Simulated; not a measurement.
# C₂H₅AlO: a spread of methods and bases, part 2 of 2

Gaussian basis; the settings change from run to run. Earlier steps stand in the parts before.

### 7 B97/def2-SVP

This run has charge +1, multiplicity 2, a grid of angular degree 23, relativity set to scalar.

in.yaml

```yaml
crystal:
  periodic: [false, false, false]
  atoms:
    - {symbol: C, position_ang: [-0.670851, 1.320193, -1.081511]}
    - {symbol: Al, position_ang: [0.051345, -0.076663, 0.044160]}
    - {symbol: C, position_ang: [0.678725, -1.280205, 1.349332]}
    - {symbol: O, position_ang: [0.789341, -1.609532, -0.097895]}
    - {symbol: H, position_ang: [0.039713, 1.575000, -1.872095]}
    - {symbol: H, position_ang: [-0.900203, 2.225968, -0.517471]}
    - {symbol: H, position_ang: [-1.591178, 0.976783, -1.562074]}
    - {symbol: H, position_ang: [0.038540, -1.980490, 1.887682]}
    - {symbol: H, position_ang: [1.653168, -1.197355, 1.832773]}
basis:
  gaussian: {orbitals: def2-SVP, final_grid: {core_spheres: 8, valence_spheres: 7, degree: 23}}
total_charge: 1
magnetization: {spin_polarized: true, initial_magnetization: 1}
hamiltonian: {xc: {name: B97}, pseudopotentials: {relativity: scalar}}
output: {forces: true}
```

Launch:

```console
$ dft run in.yaml --threads 2 --pin off --events-out ev --progress --plain --max-ram 4352MiB
```

The log of the run, cut to the lines that bear on the results:

```text
Functional definition: B97
  name "B97"
  cite "Becke, J. Chem. Phys. 107, 8554 (1997) doi:10.1063/1.475007"
[...]
      + integral(e_c_pw_opposite_spin*poly(b97_u_opposite, cos0, cos1, cos2))
842 factors; integrals over basis functions are off by at most 1.3e-3 eV
[...]
mean field -10795.72901904 eV, -396.7357238417 hartree, gradient 6.5e-5 eV, S^2 0.753746; 2 other end points of the search recorded, 0 dependent functions left out
[...]
reference -10795.72904098 eV, -396.7357246481 hartree; 19, 18 occupied and 66, 67 virtual orbitals, 842 factors
Total energy: -10795.72904098 eV, -396.7357246481 hartree
Relativity: scalar
Atom 0 at    -0.670851     1.320193    -1.081511 Å, force     0.044106    -0.119662     0.566697 eV/Å
Atom 1 at     0.051345    -0.076663     0.044160 Å, force    -1.549453     3.003737    -2.942063 eV/Å
Atom 2 at     0.678725    -1.280205     1.349332 Å, force     1.890908    -3.968307    -1.018795 eV/Å
Atom 3 at     0.789341    -1.609532    -0.097895 Å, force     0.026274     0.151854     2.980302 eV/Å
Atom 4 at     0.039713     1.575000    -1.872095 Å, force     0.413094    -0.020616    -0.194902 eV/Å
Atom 5 at    -0.900203     2.225968    -0.517471 Å, force    -0.082335     0.335307     0.199401 eV/Å
Atom 6 at    -1.591178     0.976783    -1.562074 Å, force    -0.335021    -0.254935    -0.073325 eV/Å
Atom 7 at     0.038540    -1.980490     1.887682 Å, force    -0.827312     0.134127     0.262737 eV/Å
Atom 8 at     1.653168    -1.197355     1.832773 Å, force     0.419739     0.738497     0.219947 eV/Å
Dipole moment:    -0.130443     0.300505     0.466904 e Å
```

It took 1.8 s on 2 threads of Arm Neoverse V2, shared host.

Largest force 4.512 eV/Å, ⟨S²⟩ 0.754.

### 8 revPBE/aug-cc-pVDZ

Set apart from the defaults: atoms shaken by 0.03 Å, high accuracy, the search for lower states set to full.

in.yaml

```yaml
crystal:
  periodic: [false, false, false]
  atoms:
    - {symbol: C, position_ang: [-0.694227, 1.309206, -1.100262]}
    - {symbol: Al, position_ang: [0.099571, -0.080728, 0.056239]}
    - {symbol: C, position_ang: [0.703611, -1.287605, 1.380782]}
    - {symbol: O, position_ang: [0.777278, -1.598111, -0.077018]}
    - {symbol: H, position_ang: [0.031618, 1.522518, -1.833908]}
    - {symbol: H, position_ang: [-0.928151, 2.213711, -0.565202]}
    - {symbol: H, position_ang: [-1.586633, 0.923534, -1.572888]}
    - {symbol: H, position_ang: [0.025602, -1.968917, 1.865080]}
    - {symbol: H, position_ang: [1.682415, -1.273251, 1.859908]}
basis:
  gaussian: {orbitals: aug-cc-pVDZ}
hamiltonian: {xc: {name: revPBE}}
accuracy: high
scf: {lower_state_search: full}
output: {forces: true}
```

Launched as before.

The log of the run, cut to the lines that bear on the results:

```text
Functional definition: revPBE
  name "revPBE"
  cite "Zhang & Yang, Phys. Rev. Lett. 80, 890 (1998) doi:10.1103/PhysRevLett.80.890"
  cite "Perdew, Burke & Ernzerhof, Phys. Rev. Lett. 77, 3865 (1996) doi:10.1103/PhysRevLett.77.3865"
[...]
2746 factors; integrals over basis functions are off by at most 3.7e-9 eV
[...]
mean field -10796.44142853 eV, -396.7619044077 hartree, gradient 6.0e-8 eV, S^2 0.000000; 0 other end points of the search recorded, 0 dependent functions left out
[...]
reference -10796.44143951 eV, -396.7619048110 hartree; 19, 19 occupied and 122, 122 virtual orbitals, 2746 factors
Total energy: -10796.44143951 eV, -396.7619048110 hartree
Atom 0 at    -0.694227     1.309206    -1.100262 Å, force    -0.159966    -0.980577     1.317260 eV/Å
Atom 1 at     0.099571    -0.080728     0.056239 Å, force    -1.359387     2.724494     0.075543 eV/Å
Atom 2 at     0.703611    -1.287605     1.380782 Å, force     0.135813     0.358576     0.176934 eV/Å
Atom 3 at     0.777278    -1.598111    -0.077018 Å, force     1.207160    -2.519163    -1.061357 eV/Å
Atom 4 at     0.031618     1.522518    -1.833908 Å, force     1.253792     0.478792    -1.525144 eV/Å
Atom 5 at    -0.928151     2.213711    -0.565202 Å, force    -0.245297     0.785685     0.525456 eV/Å
Atom 6 at    -1.586633     0.923534    -1.572888 Å, force    -0.711014    -0.295236    -0.412010 eV/Å
Atom 7 at     0.025602    -1.968917     1.865080 Å, force    -0.596693    -0.605920     0.667953 eV/Å
Atom 8 at     1.682415    -1.273251     1.859908 Å, force     0.475592     0.053351     0.235366 eV/Å
Dipole moment:    -0.238276     0.545087    -0.083002 e Å
```

It took 9.5 s on 2 threads of Arm Neoverse V2, shared host; peak memory 0.53 GiB.

Largest force 3.046 eV/Å, dipole 2.89 D.

### 9 SVWN5/aug-cc-pVDZ

in.yaml

```yaml
crystal:
  periodic: [false, false, false]
  atoms:
    - {symbol: C, position_ang: [-0.670851, 1.320193, -1.081511]}
    - {symbol: Al, position_ang: [0.051345, -0.076663, 0.044160]}
    - {symbol: C, position_ang: [0.678725, -1.280205, 1.349332]}
    - {symbol: O, position_ang: [0.789341, -1.609532, -0.097895]}
    - {symbol: H, position_ang: [0.039713, 1.575000, -1.872095]}
    - {symbol: H, position_ang: [-0.900203, 2.225968, -0.517471]}
    - {symbol: H, position_ang: [-1.591178, 0.976783, -1.562074]}
    - {symbol: H, position_ang: [0.038540, -1.980490, 1.887682]}
    - {symbol: H, position_ang: [1.653168, -1.197355, 1.832773]}
basis:
  gaussian: {orbitals: aug-cc-pVDZ}
hamiltonian: {xc: {name: SVWN5}}
output: {forces: true}
```

Launched as before.

The log of the run, cut to the lines that bear on the results:

```text
Functional definition: SVWN5
  name "SVWN5"
  cite "Dirac, Proc. Camb. Phil. Soc. 26, 376 (1930) doi:10.1017/S0305004100016108"
  cite "Slater, Phys. Rev. 81, 385 (1951) doi:10.1103/PhysRev.81.385"
  cite "Vosko, Wilk & Nusair, Can. J. Phys. 58, 1200 (1980) doi:10.1139/p80-159"
[...]
1277 factors; their error is unknown
[...]
mean field -10735.61110635 eV, -394.5264312999 hartree, gradient 1.8e-5 eV, S^2 0.000000; 0 other end points of the search recorded, 0 dependent functions left out
[...]
reference -10735.61119188 eV, -394.5264344430 hartree; 19, 19 occupied and 122, 122 virtual orbitals, 1277 factors
Total energy: -10735.61119188 eV, -394.5264344430 hartree
Atom 0 at    -0.670851     1.320193    -1.081511 Å, force     0.199983    -0.361939     0.266729 eV/Å
Atom 1 at     0.051345    -0.076663     0.044160 Å, force    -0.522603     1.071992    -0.046042 eV/Å
Atom 2 at     0.678725    -1.280205     1.349332 Å, force    -0.035854     0.050623    -0.339089 eV/Å
Atom 3 at     0.789341    -1.609532    -0.097895 Å, force     0.395200    -0.825529    -0.120237 eV/Å
Atom 4 at     0.039713     1.575000    -1.872095 Å, force     0.364995     0.100100    -0.385148 eV/Å
Atom 5 at    -0.900203     2.225968    -0.517471 Å, force    -0.098498     0.417517     0.318711 eV/Å
Atom 6 at    -1.591178     0.976783    -1.562074 Å, force    -0.443627    -0.199910    -0.224083 eV/Å
Atom 7 at     0.038540    -1.980490     1.887682 Å, force    -0.395396    -0.352357     0.280534 eV/Å
Atom 8 at     1.653168    -1.197355     1.832773 Å, force     0.535799     0.099503     0.248624 eV/Å
Dipole moment:    -0.288587     0.588598    -0.070242 e Å
```

Wall time 1.4 s (2 threads of Arm Neoverse V2, shared host).

Largest force 1.193 eV/Å, dipole 3.17 D.

### 10 PBE-QIDH/def2-TZVPP

Options: high accuracy.

Edit in.yaml of step 9 so:

```diff
@@ -13,4 +13,5 @@
 basis:
-  gaussian: {orbitals: aug-cc-pVDZ}
-hamiltonian: {xc: {name: SVWN5}}
+  gaussian: {orbitals: def2-TZVPP}
+hamiltonian: {xc: {name: PBE-QIDH}}
+accuracy: high
 output: {forces: true}
```

Same command.

The log of the run, cut to the lines that bear on the results:

```text
Functional definition: PBE-QIDH
  name "PBE-QIDH"
  cite "Brémond, Sancho-García, Pérez-Jiménez & Adamo, J. Chem. Phys. 141, 031101 (2014) doi:10.1063/1.4890314"
  cite "Perdew, Burke & Ernzerhof, Phys. Rev. Lett. 77, 3865 (1996) doi:10.1103/PhysRevLett.77.3865"
[...]
3626 factors; integrals over basis functions are off by at most 3.0e-8 eV
[...]
mean field -10783.09780055 eV, -396.2715351238 hartree, gradient 3.7e-8 eV, S^2 0.000000; 0 other end points of the search recorded, 0 dependent functions left out
8 core orbitals not correlated: weight in the atoms' cores, before any rotation towards them, 1.000 or more for the frozen orbitals, at most 0.000 for the correlated occupied ones
reference -10783.09780180 eV, -396.2715351701 hartree; 11, 11 occupied and 186, 186 virtual orbitals, 3626 factors
second order -20.25645990 eV of doubles, -0.00000000 eV of singles
[...]
Total energy: -10789.84995510 eV, -396.5196722271 hartree
Atom 0 at    -0.670851     1.320193    -1.081511 Å, force    -0.051424     0.098024    -0.048203 eV/Å
Atom 1 at     0.051345    -0.076663     0.044160 Å, force     0.069959    -0.147164    -0.038203 eV/Å
Atom 2 at     0.678725    -1.280205     1.349332 Å, force     0.018763    -0.029204     0.128104 eV/Å
Atom 3 at     0.789341    -1.609532    -0.097895 Å, force    -0.051917     0.113773     0.083048 eV/Å
Atom 4 at     0.039713     1.575000    -1.872095 Å, force    -0.120824    -0.041765     0.131520 eV/Å
Atom 5 at    -0.900203     2.225968    -0.517471 Å, force     0.035430    -0.143741    -0.101507 eV/Å
Atom 6 at    -1.591178     0.976783    -1.562074 Å, force     0.152793     0.058904     0.077324 eV/Å
Atom 7 at     0.038540    -1.980490     1.887682 Å, force     0.125943     0.119367    -0.121208 eV/Å
Atom 8 at     1.653168    -1.197355     1.832773 Å, force    -0.178723    -0.028195    -0.110876 eV/Å
Dipole moment:    -0.307708     0.630739    -0.055113 e Å
```

Run time: 44 s. Hardware: 2 threads of Arm Neoverse V2, shared host; peak memory 1.1 GiB.

Largest force 0.212 eV/Å, dipole 3.38 D.

### 11 The runs in one table

```csv
level,charge,multiplicity,geometry,functions,energy (eV),time
PBEsol/aug-cc-pVDZ,0,1,shaken,141,-10760.071,1.5 s
RPBE/aug-cc-pVTZ,0,1,shaken,303,-10795.814,6.5 s
B3LYP5/6-31++G**,0,1,relaxed,110,-10795.603,4.5 s
PBE0-DH/6-31G,0,3,relaxed,50,-10782.695,5.5 s
B3LYP5/def2-SVP,0,1,relaxed,85,-10790.274,1.1 s
B97/def2-SVP,1,2,relaxed,85,-10795.729,1.8 s
revPBE/aug-cc-pVDZ,0,1,shaken,141,-10796.441,9.5 s
SVWN5/aug-cc-pVDZ,0,1,relaxed,141,-10735.611,1.4 s
PBE-QIDH/def2-TZVPP,0,1,relaxed,205,-10789.850,44 s
```

### 12 What came out

This closing draws on all 2 parts.

| quantity | value |
| --- | --- |
| runs | 9 |
| quickest | B3LYP5/def2-SVP, 1.1 s |
| slowest | PBE-QIDH/def2-TZVPP, 44 s |
| spread of total energies, same state and geometry | 60.0 eV |
| dipole, same state and geometry | 3.17 to 3.38 D |

**Reading.** Run time spans a factor of 40, from B3LYP5/def2-SVP to PBE-QIDH/def2-TZVPP. The jobs differ in tasks and options as well as level. Total energies at one charge and spin differ by 60 eV between levels, so only differences within one level mean anything. At the PBE0-D4/def2-TZVP geometry and in the same state, runs without warnings or point charges leave forces up to 1.19 eV/Å (SVWN5/aug-cc-pVDZ), against 21.7 eV/Å where the atoms were moved. At that geometry and state the dipole changes by 7 % between the lowest and highest value.
